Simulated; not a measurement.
# CsBH: a trial structure relaxed

The task: take a trial cell of CsBH to zero force and stress, then test the end with a random kick.

Method: DFT PBE, scalar-relativistic, plane waves, PAW.

1 further run of the same task is left out (it didn't finish).

## (1) Starting point

The structure is trigonal, space group P3m1 (No. 156). The conventional cell has a = 4.961 Å, b = 4.961 Å, c = 19.000 Å, α = 90.00°, β = 90.00°, γ = 120.00°. Cs (site symmetry 3m) has 3 H at 3.13 Å and 1 B at 3.27 Å as nearest neighbours. Around B (site symmetry 3m) lie 1 Cs at 3.27 Å. H (site symmetry 3m) has 3 Cs at 3.13 Å as nearest neighbours.

Structure file:

```
CELL_PARAMETERS angstrom
4.96056 0.00000 0.00000
-2.48028 4.29597 0.00000
0.00000 0.00000 19.00000
ATOMIC_POSITIONS crystal
Cs 0.00000 0.00000 0.44746
B 0.00000 0.00000 0.61931
H 0.66667 0.33333 0.38069
```

Recipe of the guess: Janus sheet modelled on a layer of InSe2, with Cs on the In sites and H on the Se sites. The dimensions are guesses.

Only a and b are periodic; c spans vacuum, so the box's volume, pressure and space group aren't properties of the sheet.

## (2) The guess as it stands, on a coarse mesh

Input file input.yaml:

```yaml
crystal:
  lattice:
    - [4.96055621, 0.0, 0.0]
    - [-2.48027811, 4.29596819, 0.0]
    - [0.0, 0.0, 19.0]
  atoms:
    - { symbol: Cs, position: [0.0, 0.0, 0.44745799] }
    - { symbol: B, position: [0.0, 0.0, 0.61931345] }
    - { symbol: H, position: [0.66666667, 0.33333333, 0.38068655] }
  periodic: [true, true, false]
basis:
  ecutwfc: 420
kpoints:
  mp_grid: { grid: [6, 6, 1] }
hamiltonian:
  xc: pbe
scf:
  occupations: { method: gaussian, width: 0.1 }
  lower_state_search: "off"
output:
  forces: true
  stress: true
  eigenvalues: true
```

Launch:

```
dft run input.yaml --threads 1 --pin off --max-ram 2048MiB --backend cpu --events-out ev --progress --plain --runs-dir out
```

What it wrote, cut to the lines that bear on the results:

```text
[...]
SCF converged after 20 iterations
Free energy (F): -5836.024736 eV
[...]
E sigma→0 (E₀):  -5836.007628 eV
Entropy (-TS):   -0.034217 eV (-11.406 meV/atom)
Fermi energy:    -4.760079 eV
[...]
--- Forces (eV/Å), atoms counted from 1 ---
  atom   1  Cs     0.00000000    -0.00000000    -0.55845515
  atom   2  B      0.00000000     0.00000000     0.07535880
  atom   3  H      0.00000000     0.00000000     0.48308667
[...]
--- 2D stress c σ (N/m, compression-positive) ---
       -0.926290      -0.000000       0.000000
       -0.000000      -0.926290       0.000000
        0.000000       0.000000       0.000000
  P = ½ c Tr σ = -0.9263 N/m
--- Band table (eV; the first three rows and the last of 7) ---
  k-point 0: bands = ["-26.4803", "-13.4679", "-13.1507", "-13.1507", "-10.3614", "-5.4154", "-4.6652", "-4.0624", "-4.0624", "-1.7677", "-0.9188"]
[...]
```

It took 10 s on 1 thread of Arm Neoverse V2, shared host; peak memory 0.59 GiB.

Read-out: largest force 0.56 eV/Å, gap on this mesh none (metal). A cheap, loose relaxation comes first.

## (3) Coarse relaxation

Edit input.yaml of step 2 so:

```diff
@@ -23 +23,6 @@
   eigenvalues: true
+relax:
+  adjacent_minimum: "off"
+  f_tol: 0.04
+  max_steps: 70
+  cell: { stress_2d_tol: 0.16 }
```

Launch:

```
dft run input.yaml --threads 1 --pin off --max-ram 2048MiB --backend cpu --events-out ev --progress --plain --runs-dir out
```

What it wrote:

```text
Warning: crystal.periodic: the lattice vector that does not repeat stood 0.000° off the slab's normal, 19.000 Å along it as the deck builds it. The run solves the slab on a vector along the normal, 32.868 Å long, with every atom where it was (on the deck's vector they left 14.47 Å outside them, and the widest stretch free of ions among them is 3.27 Å). A fractional position that the run reports is one of the run's cell, which starts as this one, and not of the deck's: it goes into a deck with that cell's vectors. The slab on that cell runs as it stands in a deck that lists each atom with its symbol and moment, types crystal.periodic and leaves out crystal.checkpoint, crystal.saddle_side, crystal.structure_sha256, crystal.space_group, crystal.setting, crystal.reduce_to_primitive, crystal.supercell, crystal.defects and each atom's wyckoff. Where those keys changed the vectors of the plane, lay the indices of each lattice_plane and lattice_line anew on these rows. Along the normal they count this vector already. An outside_sphere can name other atoms there (type this run's as sites). In the order of the run's atom list the slab is: crystal.lattice: [[4.96055621, 0.0, 0.0], [-2.48027811, 4.29596819, 0.0], [0.0, -0.0, 32.867822200000006]]; position: [0.0, 0.0, 0.2586633747215536]; position: [0.0, 0.0, 0.3580083730037945]; position: [0.66666667, 0.3333333299999999, 0.22006460927003552];
Warning: the atoms were moved onto the symmetric positions of the space group found under crystal.symmetry.tolerance 1.0e-5 (fractional; no operation is sought that the atoms, as they stand in a round, miss by more than twice it, and no atom is moved by as much as it), and the run uses the moved positions. Before a round's move an operation carried an atom to 3.31e-8 Å from where it should land, the largest such distance. Atom 2 (counting from 0) moved farthest, by 2.86e-8 Å; the longest move in fractions of the cell, of whichever atom, is 4.7e-4 of the tolerance, in 1 round. To run the atoms as typed, lower crystal.symmetry.tolerance until the operations that they miss are no longer found, or set crystal.symmetry.detect: false (a key that needs symmetry detection or time reversal refuses this as the deck is read). The cell that the run holds for the slab and the positions used, fractions of it, in the order of the run's atom list, to be typed as slab_cell_height_set says: crystal.lattice: [[4.9605564959265775, 2.8867514623846183e-9, 0.0], [-2.4802782504632885, 4.295967940936959, 0.0], [0.0, 0.0, 32.867822200000006]]; position: [-9.868649119267789e-17, 3.70074342231036e-17, 0.2586633747215536]; position: [-9.868649119267789e-17, 3.70074342231036e-17, 0.3580083730037945]; position: [0.6666666666666666, 0.3333333333333333, 0.22006460927003552]; The lattice was moved too: crystal.lattice misses the space group found at crystal.symmetry.tolerance 1.0e-5 in a digit that the deck types, which is why this is a warning: making the lattice exact moves one of its numbers by a whole unit of that number's last typed decimal, or more. The operation that it misses by the most changes a squared length by the fraction 2.01e-7. The run uses the lattice that is a stretch of the typed one, with no rotation, onto the one that keeps every operation to a double's rounding (on a very oblique basis the stretch itself rounds by more); the deck's lattice vector that moved farthest moved by 2.86e-7 Å. To run the lattice as typed, set crystal.symmetry.tolerance under 2.32e-9, the least fraction by which an operation that the lattice misses changes a squared length (the same key also sets how far an atom may lie from its image, so lowering it can lose operations that the atoms keep only within it), or set crystal.symmetry.detect: false, as for the atoms. crystal.lattice made exact, in Å and degrees: [[4.9605564959265775, 2.8867514623846183e-9, 0.0], [-2.4802782504632885, 4.295967940936959, 0.0], [0.0, 0.0, 32.867822200000006]]. It is of the cell that the run set for the slab: pasted over the deck's crystal.lattice together with the atoms' positions on it (this notice's atoms.positions_frac where the atoms moved, else slab_cell_height_set's deck.positions_frac) it runs the same cell (given as lengths and angles, that cell in the form's own orientation, a rigid turn of the misfit's size from the one run here, for which a checkpoint.post_process_only pass over this run's state can be refused: where this run relaxes nothing, give such a pass this deck's own crystal.lattice, as typed; behind a relaxation, as crystal.lattice, the state's own cell, identity.cell in its checkpoint.json), and a matrix so pasted ends this notice, except on a very skew basis of the lattice, where the rounding of the pasted numbers themselves can read as a misfit: the cell is then moved again, and that move is told again. The lattice as run is in this notice's lattice.as_run_ang field (Run.prep()["deck_notices"] in Python, the deck_notice line of an events file, deck_notices of dft run --dry-run=json, or deck_notices in record.json in the deck's checkpoint.write directory).
Warning: RAYON_NUM_THREADS=1 ignored (pool sized by the plan → 1); use --threads N
crystal.periodic: the lattice vector that does not repeat stood 0.000° off the slab's normal, 19.000 Å along it as the deck builds it. The run solves the slab on a vector along the normal, 32.868 Å long, with every atom where it was (on the deck's vector they left 14.47 Å outside them, and the widest stretch free of ions among them is 3.27 Å). A fractional position that the run reports is one of the run's cell, which starts as this one, and not of the deck's: it goes into a deck with that cell's vectors. The slab on that cell runs as it stands in a deck that lists each atom with its symbol and moment, types crystal.periodic and leaves out crystal.checkpoint, crystal.saddle_side, crystal.structure_sha256, crystal.space_group, crystal.setting, crystal.reduce_to_primitive, crystal.supercell, crystal.defects and each atom's wyckoff. Where those keys changed the vectors of the plane, lay the indices of each lattice_plane and lattice_line anew on these rows. Along the normal they count this vector already. An outside_sphere can name other atoms there (type this run's as sites). In the order of the run's atom list the slab is: crystal.lattice: [[4.96055621, 0.0, 0.0], [-2.48027811, 4.29596819, 0.0], [0.0, -0.0, 32.867822200000006]]; position: [0.0, 0.0, 0.2586633747215536]; position: [0.0, 0.0, 0.3580083730037945]; position: [0.66666667, 0.3333333299999999, 0.22006460927003552];
Engine: dft, aarch64-unknown-linux-gnu
Pseudopotentials: kind: paw
Pseudopotential: Cs, paw, valence charge 9, recommended cutoff 420 eV (normal), Cs.paw
Pseudopotential: B, paw, valence charge 3, recommended cutoff 420 eV (normal), B.paw
Pseudopotential: H, paw, valence charge 1, recommended cutoff 420 eV (normal), H.paw
Functional definition: PBE
  parameter kappa = 0.804
  parameter beta = 0.06672455060314922
  exchange = pbe_x(kappa = kappa, mu = beta*pi^2/3)
  correlation = pbe_c(beta = beta)
Crystal: 3 atoms, lattice volume = 700.426 Å³
Basis set: ecut = 420 eV, 13747 PW (Γ), exchange–correlation on 72×72×450 points (8 copies of the dense FFT grid, shifted against one another)
Bands: 11, of which v1, the nominal top of the filled ones, is band 7 counted from 1 (6 counted from 0)
Symmetry: 6 space group operations
Space group: P3m1 (ITA 156), of the structure as read, at distance tolerance 8.9e-5 Å
k-points: 7 of 36 (time reversal used)
Non-local potential: Cs, projectors of the file, l = 0: 3, l = 1: 2, l = 2: 2, l = 3: 2
Non-local potential: B, projectors of the file, l = 0: 2, l = 1: 2, l = 2: 1
Non-local potential: H, projectors of the file, l = 0: 2, l = 1: 1
PAW form: soft (Blöchl's): semilocal exchange-correlation on the pseudo side does not see the compensation charge
PAW one-centre angular grid: Cs, 194 points (default); XC on 64 Gauss nodes
PAW one-centre angular grid: B, 110 points (default); XC on 64 Gauss nodes
PAW one-centre angular grid: H, 110 points (default); XC on 64 Gauss nodes
Initial density: superposition of atomic densities (neutral atoms: chi_scale 0, normalization atom), corrected by the library's trained network
Initial wavefunctions: pseudopotential atomic-orbital guess
Functional: x = pbe(κ = 0.804, μ = 0.2195149727645171), c = pbe(β = 0.06672455060314922)
SCF iter   1: F=—  HF=-5836.202525 eV  |F-HF|=—  |Δ(HF+E_count)|=         —  Δρ=6.88e-3  dr2=1.28e0  ethr=1.77e-3  ⟨swp⟩=11.4  Hψ=786  notcnv=0
preconditioner: auto → LDOS  [metal: Δε(μ)=0.080 eV  Ē_g=4.217 eV  σ=0.100 eV  W_gap=0.39  n_scr=14 (ndim 8)  ℏωp=3.1 eV  f_vac=0.741  D(μ)=4.38/eV (n_scr^D=10)  β→1.0]
SCF iter   2: F=—  HF=-5840.146868 eV  |F-HF|=—  |Δ(HF+E_count)|=    3.94e0  Δρ=3.29e-2  dr2=6.50e1  ethr=1.77e-3  ⟨swp⟩=3.9  Hψ=239  notcnv=0  defer=1  recentre
SCF iter   3: F=—  HF=-5836.171159 eV  |F-HF|=—  |Δ(HF+E_count)|=    3.98e0  Δρ=5.68e-3  dr2=1.08e0  ethr=1.77e-3  ⟨swp⟩=4.1  Hψ=263  notcnv=0
SCF iter   4: F=—  HF=-5836.087526 eV  |F-HF|=—  |Δ(HF+E_count)|=   8.36e-2  Δρ=4.12e-3  dr2=6.98e-1  ethr=1.77e-3  ⟨swp⟩=1.1  Hψ=134  notcnv=0
SCF iter   5: F=—  HF=-5836.025822 eV  |F-HF|=—  |Δ(HF+E_count)|=   6.17e-2  Δρ=1.58e-3  dr2=4.96e-2  ethr=1.77e-3  ⟨swp⟩=2.0  Hψ=97  notcnv=0
SCF iter   6: F=—  HF=-5836.138642 eV  |F-HF|=—  |Δ(HF+E_count)|=   1.13e-1  Δρ=1.48e-2  dr2=1.32e1  ethr=3.81e-4  ⟨swp⟩=2.6  Hψ=184  notcnv=0  recentre
SCF iter   7: F=—  HF=-5836.084493 eV  |F-HF|=—  |Δ(HF+E_count)|=   5.41e-2  Δρ=3.30e-3  dr2=6.43e-1  ethr=3.81e-4  ⟨swp⟩=3.0  Hψ=149  notcnv=0
SCF iter   8: F=—  HF=-5836.110295 eV  |F-HF|=—  |Δ(HF+E_count)|=   2.58e-2  Δρ=3.70e-3  dr2=7.65e-1  ethr=3.81e-4  ⟨swp⟩=2.0  Hψ=143  notcnv=0
SCF iter   9: F=—  HF=-5836.033161 eV  |F-HF|=—  |Δ(HF+E_count)|=   7.71e-2  Δρ=1.87e-3  dr2=2.39e-1  ethr=3.81e-4  ⟨swp⟩=2.6  Hψ=142  notcnv=0
SCF iter  10: F=—  HF=-5836.041483 eV  |F-HF|=—  |Δ(HF+E_count)|=   8.32e-3  Δρ=2.35e-3  dr2=3.38e-1  ethr=3.81e-4  ⟨swp⟩=1.3  Hψ=127  notcnv=0
SCF iter  11: F=—  HF=-5836.028553 eV  |F-HF|=—  |Δ(HF+E_count)|=   1.29e-2  Δρ=1.53e-3  dr2=1.45e-1  ethr=3.81e-4  ⟨swp⟩=1.1  Hψ=78  notcnv=0
SCF iter  12: F=—  HF=-5836.024565 eV  |F-HF|=—  |Δ(HF+E_count)|=   3.99e-3  Δρ=3.91e-4  dr2=8.24e-3  ethr=3.81e-4  ⟨swp⟩=1.1  Hψ=78  notcnv=0
SCF iter  13: F=—  HF=-5836.024807 eV  |F-HF|=—  |Δ(HF+E_count)|=   2.42e-4  Δρ=4.97e-4  dr2=1.51e-2  ethr=6.34e-5  ⟨swp⟩=1.6  Hψ=108  notcnv=0
SCF iter  14: F=—  HF=-5836.024751 eV  |F-HF|=—  |Δ(HF+E_count)|=   5.58e-5  Δρ=6.71e-5  dr2=2.75e-4  ethr=6.34e-5  ⟨swp⟩=1.0  Hψ=77  notcnv=0
SCF iter  15: F=—  HF=-5836.024822 eV  |F-HF|=—  |Δ(HF+E_count)|=   7.06e-5  Δρ=2.28e-4  dr2=3.43e-3  ethr=2.11e-6  ⟨swp⟩=2.0  Hψ=94  notcnv=0
SCF iter  16: F=—  HF=-5836.024821 eV  |F-HF|=—  |Δ(HF+E_count)|=   1.21e-6  Δρ=2.35e-4  dr2=3.50e-3  ethr=2.11e-6  ⟨swp⟩=1.0  Hψ=77  notcnv=0
SCF iter  17: F=—  HF=-5836.024773 eV  |F-HF|=—  |Δ(HF+E_count)|=   4.81e-5  Δρ=9.99e-5  dr2=6.20e-4  ethr=2.11e-6  ⟨swp⟩=1.0  Hψ=77  notcnv=0
SCF iter  18: F=—  HF=-5836.024763 eV  |F-HF|=—  |Δ(HF+E_count)|=   9.40e-6  Δρ=2.35e-5  dr2=3.28e-5  ethr=2.11e-6  ⟨swp⟩=1.0  Hψ=77  notcnv=0
SCF iter  19: F=—  HF=-5836.024736 eV  |F-HF|=—  |Δ(HF+E_count)|=   2.71e-5  Δρ=4.33e-6  dr2=1.11e-6  ethr=2.52e-7  ⟨swp⟩=1.0  Hψ=77  notcnv=0
SCF iter  20: F=-5836.024736 eV  HF=-5836.024736 eV  |F-HF|=2.36e-8  |Δ(HF+E_count)|=   1.58e-9  Δρ=1.23e-6  dr2=3.74e-8  ethr=7.69e-10  ⟨swp⟩=7.7  Hψ=466  notcnv=0
SCF 1 converged in 20 iterations: F = -5836.024736 eV  dr2 = 3.74e-8
relax step   1: F+E_penalty+E_count = -5836.02473600 eV  Δ(F+E_penalty+E_count) = +0.000e0 eV  max|allowed force component| = 5.585e-1 eV/Å  Δτ_max = 0.0000 Å  P = -0.926 N/m  Ω = 700.426 Å³  fix = [c, alpha, beta]  reactions: c -0.000 N/m  (20 SCF iters, dr2 threshold 1.00e-7 eV, accepted)
[... 19 lines left out ...]
relax step   2: F+E_penalty+E_count = -5836.16628946 eV  Δ(F+E_penalty+E_count) = -1.416e-1 eV  max|allowed force component| = 3.603e-1 eV/Å  Δτ_max = 0.1971 Å  P = -0.791 N/m  Ω = 694.180 Å³  energy of the carried Pulay correction = +1.455e-4 eV  fix = [c, alpha, beta]  reactions: c -0.000 N/m  (12 SCF iters, dr2 threshold 3.00e-7 eV, accepted)
[... 16 lines left out ...]
relax step   3: F+E_penalty+E_count = -5836.24201675 eV  Δ(F+E_penalty+E_count) = -7.573e-2 eV  max|allowed force component| = 1.810e-1 eV/Å  Δτ_max = 0.1690 Å  P = -0.591 N/m  Ω = 683.219 Å³  energy of the carried Pulay correction = +4.041e-4 eV  fix = [c, alpha, beta]  reactions: c -0.000 N/m  (11 SCF iters, dr2 threshold 3.00e-7 eV, accepted)
[... 16 lines left out ...]
relax step   4: F+E_penalty+E_count = -5836.28987606 eV  Δ(F+E_penalty+E_count) = -4.786e-2 eV  max|allowed force component| = 1.734e-2 eV/Å  Δτ_max = 0.1751 Å  P = -0.252 N/m  Ω = 661.556 Å³  energy of the carried Pulay correction = +9.273e-4 eV  fix = [c, alpha, beta]  reactions: c -0.000 N/m  (11 SCF iters, dr2 threshold 3.00e-7 eV, accepted)
[... 13 lines left out ...]
relax step   5: F+E_penalty+E_count = -5836.29385341 eV  Δ(F+E_penalty+E_count) = -3.977e-3 eV  max|allowed force component| = 1.336e-2 eV/Å  Δτ_max = 0.0307 Å  P = -0.145 N/m  Ω = 651.935 Å³  energy of the carried Pulay correction = +1.165e-3 eV  fix = [c, alpha, beta]  reactions: c -0.000 N/m  (8 SCF iters, dr2 threshold 7.52e-8 eV, accepted)
[... 12 lines left out ...]
relax step   6: F+E_penalty+E_count = -5836.29290922 eV  Δ(F+E_penalty+E_count) = +9.442e-4 eV  max|allowed force component| = 1.333e-2 eV/Å  Δτ_max = 0.0000 Å  P = -0.150 N/m  Ω = 651.935 Å³  fix = [c, alpha, beta]  reactions: c -0.000 N/m  stress off target by 1.50e-1 N/m on what of the cell is left free  SCF on the basis re-selected at this cell (its energy is not comparable with the rows above)  (6 SCF iters)
basis re-selected at this cell: Δ(F+E_penalty+E_count) = +9.442e-4 eV, ΔP = -0.005 N/m vs the last step (what re-selecting the basis moved, of the pressure what is left beyond the Pulay correction that the steps carried, after the strain that the cell walked since its last selection, with what the two solves' SCF thresholds leave and, on support functions, any second-order correction that the steps lacked; it is no measure of the basis error at this ecutwfc). The dense FFT grid was sized anew with the basis: this SCF ran on 32×32×225 points, the steps before it on 36×36×225, so part of this shift can come from that change (see relax.cell in the input reference). This SCF's stress stands 1.50e-1 N/m from its target on what of the cell is left free (relax.cell.stress_2d_tol is 1.60e-1 N/m) and its largest allowed force component is 1.33e-2 eV/Å (relax.f_tol is 4.00e-2 eV/Å): within both
SCF converged after 6 iterations
Free energy (F): -5836.292909 eV
Harris-Foulkes:  -5836.292909 eV  (|F-HF|=1.68e-10)
Internal energy: -5836.257312 eV  (E = F + TS)
E sigma→0 (E₀):  -5836.275111 eV
Entropy (-TS):   -0.035597 eV (-11.866 meV/atom)
Fermi energy:    -3.911999 eV
--- Per-component energies (eV) ---
  E_band       = -153.768448
  E_kinetic    = 185.995581
  E_local      = -5290.799107  (includes V_loc(G=0)·N_el)
  E_nonlocal   = 48.804116
  E_hartree    = 2546.196400
  E_xc         = -208.233652
  E_vxc        = -166.457821  (∫ρ·V_xc dr)
  E_paw        = -5145.454785  (= ΣΔE_a)
  E_vpaw       = -23.703092  (= ΣTr[D̂ρ^β])
  E_aug_tail   = -0.001111  (compensation charges beyond the density's cutoff)
  E_ewald      = 2027.235245
  E_smearing   = -0.035597  (= −TS)
  E_closure    = -0.000000  (closes the sum)
  Σ components = -5836.292909   (vs F -5836.292909, Δ=0.00e0)
--- Forces (eV/Å), atoms counted from 1 ---
  atom   1  Cs     0.00000000     0.00000000     0.01332851
  atom   2  B      0.00000000     0.00000000    -0.00177886
  atom   3  H      0.00000000     0.00000000    -0.01154734
  max |Σ_I F_I| component: 2.31e-6 eV/Å
--- 2D stress c σ (N/m, compression-positive) ---
       -0.150309       0.000000       0.000000
        0.000000      -0.150309      -0.000000
        0.000000      -0.000000      -0.000000
  P = ½ c Tr σ = -0.1503 N/m
--- Band table (eV; the first three rows and the last of 7) ---
  k-point 0: bands = ["-25.1343", "-12.1771", "-11.7443", "-11.7443", "-9.6170", "-4.9600", "-3.9140", "-3.1017", "-3.1017", "-0.8348", "-0.2987"]
  k-point 1: bands = ["-25.1275", "-12.1622", "-11.8674", "-11.7665", "-9.5642", "-4.7107", "-3.8577", "-3.3992", "-3.1542", "-0.6825", "-0.1185"]
  k-point 2: bands = ["-25.1138", "-12.1331", "-12.0931", "-11.8102", "-9.4520", "-4.2893", "-3.9001", "-3.7391", "-3.2543", "-0.3893", "-0.0132"]
  k-point 6: bands = ["-25.1036", "-12.1117", "-12.1085", "-11.9994", "-9.3629", "-3.9539", "-3.8269", "-3.8111", "-3.6489", "0.3561", "0.4468"]
--- Relaxed structure (5 steps of the walk, 5 accepted, 1 SCFs on fresh bases) ---
  F+E_penalty+E_count = -5836.29290922 eV   max|allowed force component| = 1.333e-2 eV/Å   (the final SCF, on the basis selected at the relaxed cell)
  cell:  # Å, volume = 651.9348 Å³
    - [4.785764152037234, 2.785032619111629e-9, 1.555097126864518e-82]
    - [-2.392882078430526, 4.14459333079262, -2.5585420328768516e-81]
    - [1.0303814997247804e-81, -1.898013973227933e-80, 32.867822200000006]
  atoms:
    - { symbol: Cs, position: [-1.007578393511023e-16, 3.286473791043045e-17, 0.24403203057332026] }
    - { symbol: B, position: [-9.855799677480377e-17, 3.7264423058592844e-17, 0.35891601667605555] }
    - { symbol: H, position: [0.6666666666666667, 0.3333333333333334, 0.23378830974600778] }
```

Wall time 51 s (1 thread of Arm Neoverse V2, shared host); peak memory 0.62 GiB.

The steps of the relaxation:

```csv
step,energy from step 1 (eV/cell),largest force component (eV/Å),area (Å²)
1,0.0000,0.5585,21.310
2,-0.1416,0.3603,21.120
3,-0.2173,0.1810,20.787
4,-0.2651,0.0173,20.128
5,-0.2691,0.0134,19.835
6,-0.2682,0.0133,19.835
```

Step 1 is the start. The plane-wave basis is chosen anew at step 6, where the geometry repeats and the energy can jump. The program itself set the box along c to 32.9 Å, to cut off the images.

```csv
,before,after
a (Å),4.961,4.786
b (Å),4.961,4.786
γ (°),120.0,120.0
area (Å²/atom),7.10,6.61
thickness between outermost nuclei (Å),4.53,4.11
shortest distance (Å),3.132,2.783
layer group,p3m1 (No. 69),p3m1 (No. 69)
```

(Continued in part 2 of 3.)
